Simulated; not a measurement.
# ZrO₂: a normal mode against strain

How does the energy of ZrO2 (I4_1/amd, No. 141; 6 atoms in the cell) change over two coordinates at once? A grid of runs gives the map.

Method: DFT PBEsol, scalar-relativistic, plane waves, PAW.

3 further runs of the same task are left out: 3 set aside as unsound or not needed. Runs told in other sessions of the task aren't counted.

### 1 The starting structure

The structure is tetragonal, space group I4_1/amd (No. 141). The conventional cell has a = 3.999 Å, b = 3.999 Å, c = 10.651 Å, α = 90.00°, β = 90.00°, γ = 90.00°. Around Zr (site symmetry -4m2) lie 6 O at 2.07 to 2.14 Å. Around O (site symmetry 2mm) lie 3 Zr at 2.07 to 2.14 Å.

Coordinates:

```cif
data_structure
_symmetry_space_group_name_H-M 'P 1'
_symmetry_Int_Tables_number 1
_cell_length_a 6.0297
_cell_length_b 6.0297
_cell_length_c 6.0297
_cell_angle_alpha 141.271
_cell_angle_beta 141.271
_cell_angle_gamma 55.928
_cell_volume 85.15
loop_
_atom_site_label
_atom_site_type_symbol
_atom_site_fract_x
_atom_site_fract_y
_atom_site_fract_z
_atom_site_occupancy
Zr1 Zr 0.00000 0.00000 0.00000 1
Zr2 Zr 0.75000 0.25000 0.50000 1
O1 O 0.79864 0.79864 0.00000 1
O2 O 0.20136 0.20136 0.00000 1
O3 O 0.95136 0.45136 0.50000 1
O4 O 0.54864 0.04864 0.50000 1
```

It goes back to an entry of the Materials Project, which need not be the stable form.

It is the result of an earlier relaxation at this level (volume 14.19 Å³/atom; gap on the mesh: 3.90 eV).

### 2 Setting up the map

The energy is mapped over a normal mode and a strain (zone-centre modes of the cell shown) (x along [1 0 0], y along [0 1 0], z along [0 0 1] of the conventional cell).

The axes are (1) amplitude of mode 12 (454 cm⁻¹), largest displacement in the unstrained cell: 9 values from −0.127 Å; (2) strain +e along z and -e/2 along x and y: 7 values from −7.00 %.

Nothing else is relaxed (the pattern is fixed in fractional coordinates). Energies count from the relaxed high-symmetry cell. Points are written as (first, second).

The modes come from a phonon run on the reference cell, made beforehand.

The patterns, per unit of each coordinate (Å):

| atom | x1 | y1 | z1 |
| --- | --- | --- | --- |
| Zr1 | -0.140 | 0.000 | 0.000 |
| Zr2 | -0.140 | 0.000 | 0.000 |
| O3 | 1.000 | 0.000 | 0.000 |
| O4 | -0.201 | 0.000 | 0.000 |
| O5 | 1.000 | 0.000 | 0.000 |
| O6 | -0.201 | 0.000 | 0.000 |

Of the runs on the grid, 8 are shown in the steps below; the others differ only in the two coordinates.

### 3 Grid point (0.000 Å, 2.33 %)

Contents of input.yaml:

```yaml
crystal:
  lattice:
    - [-1.9760142755, 1.9760142755, 5.4497996668]
    - [1.9760142755, -1.9760142755, 5.4497996668]
    - [1.9760142755, 1.9760142755, -5.4497996668]
  atoms:
    - { symbol: Zr, position: [0.0, 0.0, 0.0] }
    - { symbol: Zr, position: [0.75, 0.25, 0.5] }
    - { symbol: O, position: [0.7986360274, 0.7986360274, 0.0] }
    - { symbol: O, position: [0.2013639726, 0.2013639726, 0.0] }
    - { symbol: O, position: [0.9513639726, 0.4513639726, 0.5] }
    - { symbol: O, position: [0.5486360274, 0.0486360274, 0.5] }
basis:
  ecutwfc: 520.0
kpoints:
  mp_grid: { grid: [8, 8, 8] }
hamiltonian:
  xc: pbesol
  pseudopotentials: { kind: paw, paw: { folder: soft_1 } }
scf:
  occupations: { method: gaussian, width: 0.05 }
output:
  forces: true
  stress: true
  eigenvalues: true
```

On the command line:

```console
$ dft run input.yaml --threads 2 --pin off --max-ram 4096MiB --backend cpu --events-out ev --progress --plain --runs-dir out
```

What it wrote, cut to the lines that bear on the results:

```text
Warning: <dir> the record states the generating functional pbe (its physics header spells it `PBE`), which answers neither for hamiltonian.xc's functional nor for the pbesol family's — results may be inconsistent (PPs are generated against a specific XC)
[...]
Warning: RAYON_NUM_THREADS=2 ignored (pool sized by the plan → 2); use --threads N
[...]
Pseudopotentials: kind: paw
Pseudopotential: Zr, paw, valence charge 12, recommended cutoff 420 eV (normal), <dir>
Pseudopotential: O, paw, valence charge 6, recommended cutoff 420 eV (normal), <dir>
Functional definition: PBEsol
[...]
Crystal: 6 atoms, lattice volume = 85.118 Å³
Basis set: ecut = 520 eV, 2309 PW (Γ), FFT grids on a1+a3, a2+a3, a3, exchange–correlation on 60×60×96 points (8 copies of the dense FFT grid, shifted against one another)
Bands: 30, of which v1, the nominal top of the filled ones, is band 24 counted from 1 (23 counted from 0)
Symmetry: 16 space group operations
Space group: I41/amd (ITA 141), of the structure as read, at distance tolerance 4.4e-5 Å
k-points: 59 of 512
[...]
SCF iter   1: F=—  HF=-10511.805478 eV  |F-HF|=—  |Δ(HF+E_count)|=         —  Δρ=5.12e-2  dr2=2.53e0  ethr=3.10e-3  ⟨swp⟩=5.9  Hψ=7502  notcnv=0
[...]
SCF iter   8: F=-10511.264500 eV  HF=-10511.264500 eV  |F-HF|=7.76e-9  |Δ(HF+E_count)|=   6.90e-7  Δρ=3.22e-6  dr2=8.32e-9  ethr=2.08e-10  ⟨swp⟩=9.9  Hψ=8179  notcnv=0
[...]
SCF converged after 8 iterations
Free energy (F): -10511.264500 eV
[...]
E sigma→0 (E₀):  -10511.264500 eV
Fermi energy:    8.884463 eV
[...]
--- Forces (eV/Å), atoms counted from 1 ---
  atom   1  Zr    -0.00000000    -0.00000000    -0.00000000
  atom   2  Zr     0.00000000    -0.00000000     0.00000000
  atom   3  O     -0.00000000     0.00000000     0.40622215
  atom   4  O      0.00000000     0.00000000    -0.40622215
  atom   5  O      0.00000000    -0.00000000    -0.40622215
  atom   6  O     -0.00000000     0.00000000     0.40622215
[...]
--- Stress (GPa, compression-positive) ---
        2.551027      -0.000000       0.000000
       -0.000000       2.551027       0.000000
        0.000000      -0.000000      -4.680584
  P = ⅓ Tr σ = 0.1405 GPa (1.405 kbar)
--- Band table (eV; the first three rows and the last of 59) ---
[...]
```

Wall time 12 s (2 threads of Arm Neoverse N1, shared host); peak memory 0.45 GiB.

On the map this point reads 0.045 eV.

### 4 Grid point (−0.064 Å, 2.33 %)

Contents of input.yaml:

```yaml
crystal:
  lattice:
    - [-1.9760142755, 1.9760142755, 5.4497996668]
    - [1.9760142755, -1.9760142755, 5.4497996668]
    - [1.9760142755, 1.9760142755, -5.4497996668]
  atoms:
    - { symbol: Zr, position: [0.0, 0.002226378, 0.002226378] }
    - { symbol: Zr, position: [0.75, 0.252226378, 0.502226378] }
    - { symbol: O, position: [0.7986360274, 0.7827555184, -0.015880509] }
    - { symbol: O, position: [0.2013639726, 0.2045501334, 0.0031861608] }
    - { symbol: O, position: [0.9513639726, 0.4354834636, 0.484119491] }
    - { symbol: O, position: [0.5486360274, 0.0518221882, 0.5031861608] }
basis:
  ecutwfc: 520.0
kpoints:
  mp_grid: { grid: [8, 8, 8] }
hamiltonian:
  xc: pbesol
  pseudopotentials: { kind: paw, paw: { folder: soft_1 } }
scf:
  occupations: { method: gaussian, width: 0.05 }
output:
  forces: true
  stress: true
  eigenvalues: true
```

On the command line:

```console
$ dft run input.yaml --threads 2 --pin off --max-ram 4096MiB --backend cpu --events-out ev --progress --plain --runs-dir out
```

What it wrote, cut to the lines that bear on the results:

```text
[...]
SCF converged after 8 iterations
Free energy (F): -10511.200249 eV
[...]
E sigma→0 (E₀):  -10511.200249 eV
Fermi energy:    8.905560 eV
[...]
--- Forces (eV/Å), atoms counted from 1 ---
  atom   1  Zr    -0.75855075     0.00000000     0.09348612
  atom   2  Zr    -0.75855075     0.00000000    -0.09348612
  atom   3  O      0.90448192     0.00000000     0.46725376
  atom   4  O     -0.14591863     0.00000000    -0.40528876
  atom   5  O      0.90448192     0.00000000    -0.46725376
  atom   6  O     -0.14591863     0.00000000     0.40528876
[...]
--- Stress (GPa, compression-positive) ---
        4.139373      -0.000000       0.000000
       -0.000000       2.700093      -0.000000
        0.000000      -0.000000      -4.370681
  P = ⅓ Tr σ = 0.8229 GPa (8.229 kbar)
--- Band table (eV; the first three rows and the last of 95) ---
[...]
```

Wall time 28 s (2 threads of Arm Neoverse N1, shared host); peak memory 0.49 GiB.

On the map this point reads 0.110 eV.

### 5 The run at (−0.064 Å, 7.00 %)

input.yaml, as its differences from that of step 4:

```diff
@@ -2,5 +2,5 @@
   lattice:
-    - [-1.9760142755, 1.9760142755, 5.4497996668]
-    - [1.9760142755, -1.9760142755, 5.4497996668]
-    - [1.9760142755, 1.9760142755, -5.4497996668]
+    - [-1.9293304759, 1.9293304759, 5.6985103523]
+    - [1.9293304759, -1.9293304759, 5.6985103523]
+    - [1.9293304759, 1.9293304759, -5.6985103523]
   atoms:
```

On the command line:

```console
$ dft run input.yaml --threads 2 --pin off --max-ram 4096MiB --backend cpu --events-out ev --progress --plain --runs-dir out
```

What it wrote, cut to the lines that bear on the results:

```text
Warning: <dir> the record states the generating functional pbe (its physics header spells it `PBE`), which answers neither for hamiltonian.xc's functional nor for the pbesol family's — results may be inconsistent (PPs are generated against a specific XC)
[...]
Warning: RAYON_NUM_THREADS=2 ignored (pool sized by the plan → 2); use --threads N
[...]
[... 4 set-up lines as earlier in the session ...]
[...]
Crystal: 6 atoms, lattice volume = 84.847 Å³
Basis set: ecut = 520 eV, 2301 PW (Γ), FFT grids on a1+a3, a2+a3, a3, exchange–correlation on 60×60×96 points (8 copies of the dense FFT grid, shifted against one another)
Bands: 30, of which v1, the nominal top of the filled ones, is band 24 counted from 1 (23 counted from 0)
Symmetry: 4 space group operations
Space group: Ima2 (ITA 46), of the structure as read, at distance tolerance 4.4e-5 Å
k-points: 95 of 512 (time reversal used)
[...]
SCF iter   1: F=—  HF=-10511.497590 eV  |F-HF|=—  |Δ(HF+E_count)|=         —  Δρ=5.39e-2  dr2=2.77e0  ethr=3.10e-3  ⟨swp⟩=6.0  Hψ=12172  notcnv=0
[...]
SCF iter   9: F=-10510.858973 eV  HF=-10510.858973 eV  |F-HF|=7.85e-9  |Δ(HF+E_count)|=   4.41e-7  Δρ=2.46e-6  dr2=3.57e-9  ethr=2.08e-10  ⟨swp⟩=9.7  Hψ=12358  notcnv=0
[...]
SCF converged after 9 iterations
Free energy (F): -10510.858973 eV
[...]
E sigma→0 (E₀):  -10510.858973 eV
Fermi energy:    9.107786 eV
[...]
--- Forces (eV/Å), atoms counted from 1 ---
  atom   1  Zr    -1.00690905     0.00000000     0.10864347
  atom   2  Zr    -1.00690905     0.00000000    -0.10864347
  atom   3  O      1.13934615     0.00000000     1.12763711
  atom   4  O     -0.13244337     0.00000000    -1.04973853
  atom   5  O      1.13934615     0.00000000    -1.12763711
  atom   6  O     -0.13244337     0.00000000     1.04973853
[...]
--- Stress (GPa, compression-positive) ---
       10.842272       0.000000       0.000000
        0.000000       9.327498       0.000000
        0.000000       0.000000      -9.512891
  P = ⅓ Tr σ = 3.5523 GPa (35.523 kbar)
--- Band table (eV; the first three rows and the last of 95) ---
[...]
```

Run time: 29 s. Hardware: 2 threads of Arm Neoverse N1, shared host; peak memory 0.49 GiB.

On the map this point reads 0.451 eV.

### 6 Point (−0.064 Å, −7.00 %)

input.yaml, as its differences from that of step 5:

```diff
@@ -2,5 +2,5 @@
   lattice:
-    - [-1.9293304759, 1.9293304759, 5.6985103523]
-    - [1.9293304759, -1.9293304759, 5.6985103523]
-    - [1.9293304759, 1.9293304759, -5.6985103523]
+    - [-2.0692819093, 2.0692819093, 4.9529108669]
+    - [2.0692819093, -2.0692819093, 4.9529108669]
+    - [2.0692819093, 2.0692819093, -4.9529108669]
   atoms:
```

On the command line:

```console
$ dft run input.yaml --threads 2 --pin off --max-ram 4096MiB --backend cpu --events-out ev --progress --plain --runs-dir out
```

What it wrote, cut to the lines that bear on the results:

```text
[...]
SCF converged after 9 iterations
Free energy (F): -10510.722078 eV
[...]
E sigma→0 (E₀):  -10510.722078 eV
Fermi energy:    8.657776 eV
[...]
--- Forces (eV/Å), atoms counted from 1 ---
  atom   1  Zr    -0.30402967     0.00000000     0.06111557
  atom   2  Zr    -0.30402967     0.00000000    -0.06111557
  atom   3  O      0.47994887     0.00000000    -1.85545995
  atom   4  O     -0.17595902     0.00000000     1.89911566
  atom   5  O      0.47994887     0.00000000     1.85545995
  atom   6  O     -0.17595902     0.00000000    -1.89911566
[...]
--- Stress (GPa, compression-positive) ---
       -3.736662       0.000000       0.000000
        0.000000      -5.045400       0.000000
        0.000000       0.000000      26.707357
  P = ⅓ Tr σ = 5.9751 GPa (59.751 kbar)
--- Band table (eV; the first three rows and the last of 95) ---
[...]
```

It took 28 s on 2 threads of Arm Neoverse N1, shared host; peak memory 0.53 GiB.

On the map this point reads 0.588 eV.

### 7 The run at (0.000 Å, 7.00 %)

Contents of input.yaml:

```yaml
crystal:
  lattice:
    - [-1.9293304759, 1.9293304759, 5.6985103523]
    - [1.9293304759, -1.9293304759, 5.6985103523]
    - [1.9293304759, 1.9293304759, -5.6985103523]
  atoms:
    - { symbol: Zr, position: [0.0, 0.0, 0.0] }
    - { symbol: Zr, position: [0.75, 0.25, 0.5] }
    - { symbol: O, position: [0.7986360274, 0.7986360274, 0.0] }
    - { symbol: O, position: [0.2013639726, 0.2013639726, 0.0] }
    - { symbol: O, position: [0.9513639726, 0.4513639726, 0.5] }
    - { symbol: O, position: [0.5486360274, 0.0486360274, 0.5] }
basis:
  ecutwfc: 520.0
kpoints:
  mp_grid: { grid: [8, 8, 8] }
hamiltonian:
  xc: pbesol
  pseudopotentials: { kind: paw, paw: { folder: soft_1 } }
scf:
  occupations: { method: gaussian, width: 0.05 }
output:
  forces: true
  stress: true
  eigenvalues: true
```

On the command line:

```console
$ dft run input.yaml --threads 2 --pin off --max-ram 4096MiB --backend cpu --events-out ev --progress --plain --runs-dir out
```

What it wrote, cut to the lines that bear on the results:

```text
Warning: <dir> the record states the generating functional pbe (its physics header spells it `PBE`), which answers neither for hamiltonian.xc's functional nor for the pbesol family's — results may be inconsistent (PPs are generated against a specific XC)
[...]
Warning: RAYON_NUM_THREADS=2 ignored (pool sized by the plan → 2); use --threads N
[...]
[... 4 set-up lines as earlier in the session ...]
[...]
Crystal: 6 atoms, lattice volume = 84.847 Å³
Basis set: ecut = 520 eV, 2301 PW (Γ), FFT grids on a1+a3, a2+a3, a3, exchange–correlation on 60×60×96 points (8 copies of the dense FFT grid, shifted against one another)
Bands: 30, of which v1, the nominal top of the filled ones, is band 24 counted from 1 (23 counted from 0)
[... 2 set-up lines as earlier in the session ...]
k-points: 59 of 512
[...]
SCF iter   1: F=—  HF=-10511.548568 eV  |F-HF|=—  |Δ(HF+E_count)|=         —  Δρ=5.33e-2  dr2=2.70e0  ethr=3.10e-3  ⟨swp⟩=5.9  Hψ=7554  notcnv=0
[...]
SCF iter   8: F=-10510.938006 eV  HF=-10510.938006 eV  |F-HF|=4.17e-9  |Δ(HF+E_count)|=   6.22e-7  Δρ=2.77e-6  dr2=4.56e-9  ethr=2.08e-10  ⟨swp⟩=9.8  Hψ=8097  notcnv=0
[...]
SCF converged after 8 iterations
Free energy (F): -10510.938006 eV
[...]
E sigma→0 (E₀):  -10510.938006 eV
Fermi energy:    9.087033 eV
[...]
--- Forces (eV/Å), atoms counted from 1 ---
  atom   1  Zr    -0.00000000    -0.00000000     0.00000000
  atom   2  Zr     0.00000000    -0.00000000     0.00000000
  atom   3  O      0.00000000     0.00000000     1.05127218
  atom   4  O      0.00000000    -0.00000000    -1.05127218
  atom   5  O      0.00000000    -0.00000000    -1.05127218
  atom   6  O      0.00000000     0.00000000     1.05127218
[...]
--- Stress (GPa, compression-positive) ---
        9.158999       0.000000      -0.000000
        0.000000       9.158999       0.000000
        0.000000       0.000000      -9.876915
  P = ⅓ Tr σ = 2.8137 GPa (28.137 kbar)
--- Band table (eV; the first three rows and the last of 59) ---
[...]
```

Run time: 11 s. Hardware: 2 threads of Arm Neoverse N1, shared host; peak memory 0.45 GiB.

Energy on the map's scale: 0.372 eV.

[end of part 1 of 2]
